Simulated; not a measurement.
# Si: a listed cell, distorted in several ways

How do energy, forces, pressure and gap of Si change under random distortions, further strains and shifts, swapped elements? Each case is one self-consistent run.

Computed with an electronic-structure code (DFT PBE, scalar-relativistic, plane waves, PAW, unless a step's input says otherwise).

**1. The system as given**

Symmetry: I4/mmm, No. 139, tetragonal system. The conventional cell has a = 3.254 Å, b = 3.254 Å, c = 2.641 Å, α = 90.00°, β = 90.00°, γ = 90.00°. Around Si (site symmetry 4/mmm) lie 10 Si at 2.64 to 2.65 Å.

Coordinates:

```cif
data_structure
_symmetry_space_group_name_H-M 'I4/mmm'
_symmetry_Int_Tables_number 139
_cell_length_a 3.2538
_cell_length_b 3.2538
_cell_length_c 2.6407
_cell_angle_alpha 90.000
_cell_angle_beta 90.000
_cell_angle_gamma 90.000
_cell_volume 27.96
loop_
_atom_site_label
_atom_site_type_symbol
_atom_site_symmetry_multiplicity
_atom_site_Wyckoff_symbol
_atom_site_fract_x
_atom_site_fract_y
_atom_site_fract_z
_atom_site_occupancy
Si1 Si 2 a 0.00000 0.00000 0.00000 1
```

The structure comes from the Materials Project (structure only).

**2. A random distortion, cell strained**

Against the listed cell: strain xx, yy, zz, yz, xz, xy = +3.8, +1.9, -1.6, +2.1, -1.9, +1.4 %.

Input file input.yaml:

```yaml
crystal:
  lattice:
    - [-1.6919256895, 1.6619281084, 1.3630544041]
    - [1.6417531552, -1.6077153647, 1.2344305098]
    - [1.7373166161, 1.6531062913, -1.2962532771]
  atoms:
    - { symbol: Si, position: [0.0, 0.0, 0.0] }
basis:
  ecutwfc: 420
kpoints:
  mp_grid: { grid: [18, 18, 16] }
hamiltonian:
  xc: pbe
scf:
  occupations: { method: gaussian, width: 0.1 }
output:
  forces: true
  stress: true
  eigenvalues: true
  populations: true
```

What it wrote:

```text
Warning: RAYON_NUM_THREADS=1 ignored (pool sized by the plan → 1); use --threads N
Engine: dft, aarch64-unknown-linux-gnu
Pseudopotentials: kind: paw
Pseudopotential: Si, paw, valence charge 4, recommended cutoff 420 eV (normal), Si.paw
Functional definition: PBE
  parameter kappa = 0.804
  parameter beta = 0.06672455060314922
  exchange = pbe_x(kappa = kappa, mu = beta*pi^2/3)
  correlation = pbe_c(beta = beta)
Crystal: 1 atoms, lattice volume = 14.534 Å³
Basis set: ecut = 420 eV, 293 PW (Γ), exchange–correlation on 40×36×40 points (8 copies of the dense FFT grid, shifted against one another)
Bands: 6, of which v1, the nominal top of the filled ones, is band 2 counted from 1 (1 counted from 0)
Symmetry: 2 space group operations
Space group: P-1 (ITA 2), of the structure as read, at distance tolerance 2.4e-5 Å
k-points: 2596 of 5184
Non-local potential: Si, projectors of the file, l = 0: 2, l = 1: 2, l = 2: 2
PAW form: soft (Blöchl's): semilocal exchange-correlation on the pseudo side does not see the compensation charge
PAW one-centre angular grid: Si, 110 points (default); XC on 64 Gauss nodes
Initial density: superposition of atomic densities (neutral atoms: chi_scale 0, normalization atom), corrected by the library's trained network
Initial wavefunctions: pseudopotential atomic-orbital guess
Functional: x = pbe(κ = 0.804, μ = 0.2195149727645171), c = pbe(β = 0.06672455060314922)
SCF iter   1: F=—  HF=-635.328598 eV  |F-HF|=—  |Δ(HF+E_count)|=         —  Δρ=1.46e-3  dr2=1.51e-4  ethr=1.77e-3  ⟨swp⟩=5.0  Hψ=145970  notcnv=0
preconditioner: auto → none  [metal: Δε(μ)=0.004 eV  Ē_g=13.760 eV  σ=0.100 eV  W_gap=0.02  n_scr=0 (ndim 8)  ℏωp=19.5 eV  f_vac=0.000  D(μ)=0.35/eV (n_scr^D=0)]
SCF iter   2: F=—  HF=-635.328684 eV  |F-HF|=—  |Δ(HF+E_count)|=   8.63e-5  Δρ=7.66e-4  dr2=4.26e-5  ethr=3.77e-6  ⟨swp⟩=1.9  Hψ=38829  notcnv=0
SCF iter   3: F=—  HF=-635.328712 eV  |F-HF|=—  |Δ(HF+E_count)|=   2.83e-5  Δρ=1.02e-4  dr2=1.42e-6  ethr=1.06e-6  ⟨swp⟩=2.0  Hψ=20257  notcnv=0
SCF iter   4: F=—  HF=-635.328712 eV  |F-HF|=—  |Δ(HF+E_count)|=   4.89e-7  Δρ=3.60e-5  dr2=1.54e-7  ethr=3.55e-8  ⟨swp⟩=1.0  Hψ=15050  notcnv=0
iter 5 did not close the SCF: its close was put off for the readings that it lacked (scf_convergence_deferred on its scf_iter line)
SCF iter   5: F=-635.328712 eV  HF=-635.328712 eV  |F-HF|=1.32e-9  |Δ(HF+E_count)|=   4.01e-8  Δρ=5.30e-6  dr2=3.58e-9  ethr=3.84e-9  ⟨swp⟩=2.0  Hψ=20261  notcnv=0
SCF iter   6: F=-635.328712 eV  HF=-635.328712 eV  |F-HF|=8.47e-11  |Δ(HF+E_count)|=  9.80e-10  Δρ=1.32e-6  dr2=2.22e-10  ethr=8.94e-11  ⟨swp⟩=2.3  Hψ=47719  notcnv=0
SCF 1 converged in 6 iterations: F = -635.328712 eV  dr2 = 2.22e-10
SCF converged after 6 iterations
Free energy (F): -635.328712 eV
Harris-Foulkes:  -635.328712 eV  (|F-HF|=8.47e-11)
Internal energy: -635.326960 eV  (E = F + TS)
E sigma→0 (E₀):  -635.327836 eV
Entropy (-TS):   -0.001752 eV (-1.752 meV/atom)
Fermi energy:    10.613024 eV
--- Per-component energies (eV) ---
  E_band       = 19.607076
  E_kinetic    = 41.173326
  E_local      = 1.649897  (includes V_loc(G=0)·N_el)
  E_nonlocal   = 25.326753
  E_hartree    = 0.640629
  E_xc         = -56.051597
  E_vxc        = -47.886074  (∫ρ·V_xc dr)
  E_paw        = -512.188388  (= ΣΔE_a)
  E_vpaw       = -1.938101  (= ΣTr[D̂ρ^β])
  E_aug_tail   = 0.000007  (compensation charges beyond the density's cutoff)
  E_ewald      = -135.877588
  E_smearing   = -0.001752  (= −TS)
  E_closure    = -0.000000  (closes the sum)
  Σ components = -635.328712   (vs F -635.328712, Δ=0.00e0)
--- Forces (eV/Å), atoms counted from 1 ---
  atom   1  Si     0.00000000     0.00000000     0.00000000
  max |Σ_I F_I| component: 0.00e0 eV/Å
--- Stress (GPa, compression-positive) ---
       -1.192745      -1.506966       0.432024
       -1.506966       0.844968       0.642852
        0.432024       0.642852       1.176255
  P = ⅓ Tr σ = 0.2762 GPa (2.762 kbar)
--- Band table (eV; the first three rows and the last of 2596) ---
  k-point 0: bands = ["-3.7913", "19.1723", "19.4482", "20.4771", "22.6660", "24.3867"]
  k-point 1: bands = ["-3.6937", "16.9879", "20.5299", "21.1478", "22.9963", "23.8551"]
  k-point 2: bands = ["-3.4012", "14.5858", "20.7002", "21.9281", "22.9992", "23.9565"]
  k-point 2595: bands = ["7.6584", "8.2597", "8.3350", "11.7904", "15.8892", "18.1181"]
--- Löwdin populations: 1 site ---
  site symbol       q [e]
     0     Si      3.9060
  spilling = 0.023509 (of n_electrons = 4.000000)
```

It took 28 s on 1 thread of an Arm CPU, shared host; peak memory 0.57 GiB.

Site by site:

```tsv
atom	Löwdin electrons
Si1	3.91
```

**3. A distortion of lower symmetry**

What differs from the listed cell: strain xx, yy, zz, yz, xz, xy = +4.8, +6.6, +3.0, -2.0, +0.0, +0.0 %.

Input file input.yaml:

```yaml
crystal:
  lattice:
    - [-1.7057064201, 1.7083565237, 1.3274410568]
    - [1.7057064201, -1.7611697177, 1.392517654]
    - [1.7057064201, 1.7611697177, -1.392517654]
  atoms:
    - { symbol: Si, position: [0.0, 0.0, 0.0] }
basis:
  ecutwfc: 420
kpoints:
  mp_grid: { grid: [18, 18, 18] }
hamiltonian:
  xc: pbe
scf:
  occupations: { method: gaussian, width: 0.1 }
output:
  forces: true
  stress: true
  eigenvalues: true
```

What it wrote:

```text
Warning: RAYON_NUM_THREADS=1 ignored (pool sized by the plan → 1); use --threads N
[... 8 set-up lines as earlier in the session ...]
Crystal: 1 atoms, lattice volume = 16.091 Å³
Basis set: ecut = 420 eV, 329 PW (Γ), exchange–correlation on 40×40×40 points (8 copies of the dense FFT grid, shifted against one another)
Bands: 6, of which v1, the nominal top of the filled ones, is band 2 counted from 1 (1 counted from 0)
Symmetry: 4 space group operations
Space group: C2/m (ITA 12), of the structure as read, at distance tolerance 2.5e-5 Å
k-points: 1550 of 5832
[... 6 set-up lines as earlier in the session ...]
SCF iter   1: F=—  HF=-635.288487 eV  |F-HF|=—  |Δ(HF+E_count)|=         —  Δρ=1.16e-3  dr2=1.04e-4  ethr=1.77e-3  ⟨swp⟩=5.1  Hψ=87336  notcnv=0
preconditioner: auto → none  [metal: Δε(μ)=0.008 eV  Ē_g=12.906 eV  σ=0.100 eV  W_gap=0.04  n_scr=0 (ndim 8)  ℏωp=18.5 eV  f_vac=0.000  D(μ)=0.49/eV (n_scr^D=0)]
SCF iter   2: F=—  HF=-635.288576 eV  |F-HF|=—  |Δ(HF+E_count)|=   8.93e-5  Δρ=6.43e-4  dr2=3.58e-5  ethr=2.60e-6  ⟨swp⟩=1.8  Hψ=23138  notcnv=0
SCF iter   3: F=—  HF=-635.288603 eV  |F-HF|=—  |Δ(HF+E_count)|=   2.68e-5  Δρ=1.53e-4  dr2=3.58e-6  ethr=8.96e-7  ⟨swp⟩=2.0  Hψ=12064  notcnv=0
SCF iter   4: F=—  HF=-635.288602 eV  |F-HF|=—  |Δ(HF+E_count)|=   9.58e-7  Δρ=4.91e-5  dr2=3.65e-7  ethr=8.96e-8  ⟨swp⟩=1.0  Hψ=8966  notcnv=0
iter 5 did not close the SCF: its close was put off for the readings that it lacked (scf_convergence_deferred on its scf_iter line)
SCF iter   5: F=-635.288602 eV  HF=-635.288602 eV  |F-HF|=2.16e-9  |Δ(HF+E_count)|=   1.25e-7  Δρ=6.54e-6  dr2=6.36e-9  ethr=9.11e-9  ⟨swp⟩=2.0  Hψ=12057  notcnv=0
SCF iter   6: F=-635.288602 eV  HF=-635.288602 eV  |F-HF|=7.90e-11  |Δ(HF+E_count)|=   1.68e-9  Δρ=1.25e-6  dr2=2.33e-10  ethr=1.59e-10  ⟨swp⟩=2.4  Hψ=29350  notcnv=0
SCF 1 converged in 6 iterations: F = -635.288602 eV  dr2 = 2.33e-10
SCF converged after 6 iterations
Free energy (F): -635.288602 eV
Harris-Foulkes:  -635.288602 eV  (|F-HF|=7.90e-11)
Internal energy: -635.286135 eV  (E = F + TS)
E sigma→0 (E₀):  -635.287368 eV
Entropy (-TS):   -0.002467 eV (-2.467 meV/atom)
Fermi energy:    9.228210 eV
--- Per-component energies (eV) ---
  E_band       = 15.650124
  E_kinetic    = 39.118660
  E_local      = -1.735360  (includes V_loc(G=0)·N_el)
  E_nonlocal   = 25.232621
  E_hartree    = 0.796587
  E_xc         = -55.234398
  E_vxc        = -46.782412  (∫ρ·V_xc dr)
  E_paw        = -512.011761  (= ΣΔE_a)
  E_vpaw       = -1.776578  (= ΣTr[D̂ρ^β])
  E_aug_tail   = 0.000007  (compensation charges beyond the density's cutoff)
  E_ewald      = -131.452491
  E_smearing   = -0.002467  (= −TS)
  E_closure    = -0.000000  (closes the sum)
  Σ components = -635.288602   (vs F -635.288602, Δ=0.00e0)
--- Forces (eV/Å), atoms counted from 1 ---
  atom   1  Si     0.00000000     0.00000000     0.00000000
  max |Σ_I F_I| component: 7.70e-34 eV/Å
--- Stress (GPa, compression-positive) ---
       -6.501655      -0.000000      -0.000000
       -0.000000      -7.319001      -0.351097
       -0.000000      -0.351097      -8.103003
  P = ⅓ Tr σ = -7.3079 GPa (-73.079 kbar)
--- Band table (eV; the first three rows and the last of 1550) ---
  k-point 0: bands = ["-4.2188", "17.7510", "17.8032", "18.2234", "21.1475", "21.3574"]
  k-point 1: bands = ["-4.1438", "16.1388", "17.8220", "19.3669", "20.9257", "21.5484"]
  k-point 2: bands = ["-3.9191", "14.1339", "17.9542", "20.0348", "20.2837", "22.1772"]
  k-point 1549: bands = ["6.7993", "6.8888", "7.1410", "10.9163", "13.5946", "15.9141"]
```

It took 12 s on 1 thread of an Arm CPU, shared host; peak memory 0.47 GiB.

**4. A distortion of lower symmetry**

Against the listed cell: strain xx, yy, zz, yz, xz, xy = -3.3, -1.3, -2.3, +0.0, +0.0, -0.1 %.

Input file input.yaml:

```yaml
crystal:
  lattice:
    - [-1.5741866171, 1.6063669944, 1.2903055492]
    - [1.5741866171, -1.6063669944, 1.2903055492]
    - [1.572429549, 1.6046099263, -1.2903055492]
  atoms:
    - { symbol: Si, position: [0.0, 0.0, 0.0] }
basis:
  ecutwfc: 420
kpoints:
  mp_grid: { grid: [18, 18, 18] }
hamiltonian:
  xc: pbe
scf:
  occupations: { method: gaussian, width: 0.1 }
output:
  forces: true
  stress: true
  eigenvalues: true
```

What it wrote:

```text
Warning: RAYON_NUM_THREADS=1 ignored (pool sized by the plan → 1); use --threads N
[... 8 set-up lines as earlier in the session ...]
Crystal: 1 atoms, lattice volume = 13.037 Å³
Basis set: ecut = 420 eV, 269 PW (Γ), exchange–correlation on 36×36×36 points (8 copies of the dense FFT grid, shifted against one another)
Bands: 6, of which v1, the nominal top of the filled ones, is band 2 counted from 1 (1 counted from 0)
[... 1 set-up line as earlier in the session ...]
Space group: C2/m (ITA 12), of the structure as read, at distance tolerance 2.4e-5 Å
k-points: 1550 of 5832
[... 6 set-up lines as earlier in the session ...]
SCF iter   1: F=—  HF=-635.279001 eV  |F-HF|=—  |Δ(HF+E_count)|=         —  Δρ=1.96e-3  dr2=2.88e-4  ethr=1.77e-3  ⟨swp⟩=4.9  Hψ=86981  notcnv=0
preconditioner: auto → none  [metal: Δε(μ)=0.012 eV  Ē_g=14.711 eV  σ=0.100 eV  W_gap=0.07  n_scr=0 (ndim 8)  ℏωp=20.6 eV  f_vac=0.000  D(μ)=0.31/eV (n_scr^D=0)]
SCF iter   2: F=—  HF=-635.279089 eV  |F-HF|=—  |Δ(HF+E_count)|=   8.77e-5  Δρ=9.74e-4  dr2=6.65e-5  ethr=7.20e-6  ⟨swp⟩=1.9  Hψ=23170  notcnv=0
SCF iter   3: F=—  HF=-635.279122 eV  |F-HF|=—  |Δ(HF+E_count)|=   3.29e-5  Δρ=5.69e-5  dr2=3.12e-7  ethr=1.66e-6  ⟨swp⟩=2.0  Hψ=11954  notcnv=0
iter 4 did not close the SCF: its close was put off for the readings that it lacked (scf_convergence_deferred on its scf_iter line)
SCF iter   4: F=-635.279122 eV  HF=-635.279122 eV  |F-HF|=1.36e-8  |Δ(HF+E_count)|=   9.16e-8  Δρ=1.76e-5  dr2=1.54e-8  ethr=7.81e-9  ⟨swp⟩=2.0  Hψ=12033  notcnv=0
iter 5 did not close the SCF: its close was put off for the readings that it lacked (scf_convergence_deferred on its scf_iter line)
SCF iter   5: F=-635.279122 eV  HF=-635.279122 eV  |F-HF|=1.55e-11  |Δ(HF+E_count)|=   1.46e-8  Δρ=6.95e-7  dr2=2.67e-11  ethr=3.84e-10  ⟨swp⟩=2.0  Hψ=12048  notcnv=0
SCF iter   6: F=-635.279122 eV  HF=-635.279122 eV  |F-HF|=4.55e-13  |Δ(HF+E_count)|=  1.76e-11  Δρ=8.41e-8  dr2=6.45e-13  ethr=1.00e-12  ⟨swp⟩=1.5  Hψ=26441  notcnv=0
SCF 1 converged in 6 iterations: F = -635.279122 eV  dr2 = 6.45e-13
SCF converged after 6 iterations
Free energy (F): -635.279122 eV
Harris-Foulkes:  -635.279122 eV  (|F-HF|=4.55e-13)
Internal energy: -635.277594 eV  (E = F + TS)
E sigma→0 (E₀):  -635.278358 eV
Entropy (-TS):   -0.001528 eV (-1.528 meV/atom)
Fermi energy:    12.125605 eV
--- Per-component energies (eV) ---
  E_band       = 24.349598
  E_kinetic    = 43.497537
  E_local      = 5.767350  (includes V_loc(G=0)·N_el)
  E_nonlocal   = 25.522194
  E_hartree    = 0.383383
  E_xc         = -56.970555
  E_vxc        = -49.114051  (∫ρ·V_xc dr)
  E_paw        = -512.360185  (= ΣΔE_a)
  E_vpaw       = -2.090203  (= ΣTr[D̂ρ^β])
  E_aug_tail   = 0.000006  (compensation charges beyond the density's cutoff)
  E_ewald      = -141.117324
  E_smearing   = -0.001528  (= −TS)
  E_closure    = -0.000000  (closes the sum)
  Σ components = -635.279122   (vs F -635.279122, Δ=0.00e0)
--- Forces (eV/Å), atoms counted from 1 ---
  atom   1  Si     0.00000000     0.00000000     0.00000000
  max |Σ_I F_I| component: 7.70e-34 eV/Å
--- Stress (GPa, compression-positive) ---
       12.495383       0.157016      -0.000000
        0.157016      11.181466       0.000000
       -0.000000       0.000000      13.057387
  P = ⅓ Tr σ = 12.2447 GPa (122.447 kbar)
--- Band table (eV; the first three rows and the last of 1550) ---
  k-point 0: bands = ["-3.2475", "21.9001", "23.0510", "23.1468", "25.4976", "27.2800"]
  k-point 1: bands = ["-3.1588", "20.3384", "23.1210", "23.8516", "26.0685", "26.3221"]
  k-point 2: bands = ["-2.8929", "18.0470", "23.2787", "24.2644", "25.2958", "27.0457"]
  k-point 1549: bands = ["9.3721", "9.8935", "10.9230", "13.0578", "16.6327", "19.1111"]
```

Run time: 10 s. Hardware: 1 thread of an Arm CPU, shared host; peak memory 0.43 GiB.

**5. A distortion of lower symmetry**

Against the listed cell: strain xx, yy, zz, yz, xz, xy = +3.7, +3.7, -2.3, +3.0, +3.0, -2.0 %.

Input file input.yaml:

```yaml
crystal:
  lattice:
    - [-1.6800172322, 1.7582071659, 1.2895265546]
    - [1.7582071659, -1.6800172322, 1.2895265546]
    - [1.614940635, 1.614940635, -1.1931806524]
  atoms:
    - { symbol: Si, position: [0.0, 0.0, 0.0] }
basis:
  ecutwfc: 420
kpoints:
  mp_grid: { grid: [18, 18, 16] }
hamiltonian:
  xc: pbe
scf:
  occupations: { method: gaussian, width: 0.1 }
output:
  forces: true
  stress: true
  eigenvalues: true
```

What it wrote:

```text
Warning: RAYON_NUM_THREADS=1 ignored (pool sized by the plan → 1); use --threads N
[... 8 set-up lines as earlier in the session ...]
Crystal: 1 atoms, lattice volume = 14.641 Å³
Basis set: ecut = 420 eV, 299 PW (Γ), exchange–correlation on 40×40×36 points (8 copies of the dense FFT grid, shifted against one another)
Bands: 6, of which v1, the nominal top of the filled ones, is band 2 counted from 1 (1 counted from 0)
[... 2 set-up lines as earlier in the session ...]
k-points: 1379 of 5184
[... 6 set-up lines as earlier in the session ...]
SCF iter   1: F=—  HF=-635.322260 eV  |F-HF|=—  |Δ(HF+E_count)|=         —  Δρ=1.47e-3  dr2=1.56e-4  ethr=1.77e-3  ⟨swp⟩=5.0  Hψ=77537  notcnv=0
preconditioner: auto → none  [metal: Δε(μ)=0.004 eV  Ē_g=13.719 eV  σ=0.100 eV  W_gap=0.02  n_scr=0 (ndim 8)  ℏωp=19.4 eV  f_vac=0.000  D(μ)=0.46/eV (n_scr^D=0)]
SCF iter   2: F=—  HF=-635.322352 eV  |F-HF|=—  |Δ(HF+E_count)|=   9.21e-5  Δρ=7.66e-4  dr2=4.28e-5  ethr=3.91e-6  ⟨swp⟩=1.9  Hψ=20631  notcnv=0
SCF iter   3: F=—  HF=-635.322384 eV  |F-HF|=—  |Δ(HF+E_count)|=   3.27e-5  Δρ=1.02e-4  dr2=1.45e-6  ethr=1.07e-6  ⟨swp⟩=2.0  Hψ=10779  notcnv=0
SCF iter   4: F=—  HF=-635.322384 eV  |F-HF|=—  |Δ(HF+E_count)|=   5.07e-7  Δρ=3.59e-5  dr2=1.51e-7  ethr=3.62e-8  ⟨swp⟩=1.0  Hψ=7998  notcnv=0
iter 5 did not close the SCF: its close was put off for the readings that it lacked (scf_convergence_deferred on its scf_iter line)
SCF iter   5: F=-635.322384 eV  HF=-635.322384 eV  |F-HF|=1.47e-9  |Δ(HF+E_count)|=   3.17e-8  Δρ=5.65e-6  dr2=4.16e-9  ethr=3.78e-9  ⟨swp⟩=2.0  Hψ=10777  notcnv=0
SCF iter   6: F=-635.322384 eV  HF=-635.322384 eV  |F-HF|=1.56e-10  |Δ(HF+E_count)|=  9.90e-10  Δρ=1.71e-6  dr2=3.90e-10  ethr=1.04e-10  ⟨swp⟩=2.4  Hψ=25689  notcnv=0
SCF 1 converged in 6 iterations: F = -635.322384 eV  dr2 = 3.90e-10
SCF converged after 6 iterations
Free energy (F): -635.322384 eV
Harris-Foulkes:  -635.322384 eV  (|F-HF|=1.56e-10)
Internal energy: -635.320081 eV  (E = F + TS)
E sigma→0 (E₀):  -635.321232 eV
Entropy (-TS):   -0.002303 eV (-2.303 meV/atom)
Fermi energy:    10.483254 eV
--- Per-component energies (eV) ---
  E_band       = 19.246430
  E_kinetic    = 41.100116
  E_local      = 1.146452  (includes V_loc(G=0)·N_el)
  E_nonlocal   = 25.347975
  E_hartree    = 0.712641
  E_xc         = -56.013470
  E_vxc        = -47.834134  (∫ρ·V_xc dr)
  E_paw        = -512.190313  (= ΣΔE_a)
  E_vpaw       = -1.939276  (= ΣTr[D̂ρ^β])
  E_aug_tail   = 0.000007  (compensation charges beyond the density's cutoff)
  E_ewald      = -135.423487
  E_smearing   = -0.002303  (= −TS)
  E_closure    = -0.000000  (closes the sum)
  Σ components = -635.322384   (vs F -635.322384, Δ=0.00e0)
--- Forces (eV/Å), atoms counted from 1 ---
  atom   1  Si     0.00000000     0.00000000     0.00000000
  max |Σ_I F_I| component: 0.00e0 eV/Å
--- Stress (GPa, compression-positive) ---
       -0.723410       2.024542      -0.681358
        2.024542      -0.723410      -0.681358
       -0.681358      -0.681358       2.156279
  P = ⅓ Tr σ = 0.2365 GPa (2.365 kbar)
--- Band table (eV; the first three rows and the last of 1379) ---
  k-point 0: bands = ["-3.8368", "18.5223", "19.0686", "20.4146", "22.2603", "24.1559"]
  k-point 1: bands = ["-3.7330", "17.7015", "18.5993", "20.5029", "22.7639", "24.4029"]
  k-point 2: bands = ["-3.4220", "15.3718", "18.8279", "20.7066", "22.4623", "25.3000"]
  k-point 1378: bands = ["7.4566", "8.0283", "8.0815", "11.6542", "16.2202", "18.3792"]
```

It took 10 s on 1 thread of an Arm CPU, shared host; peak memory 0.43 GiB.

(Part 1 of 2 ends here.)
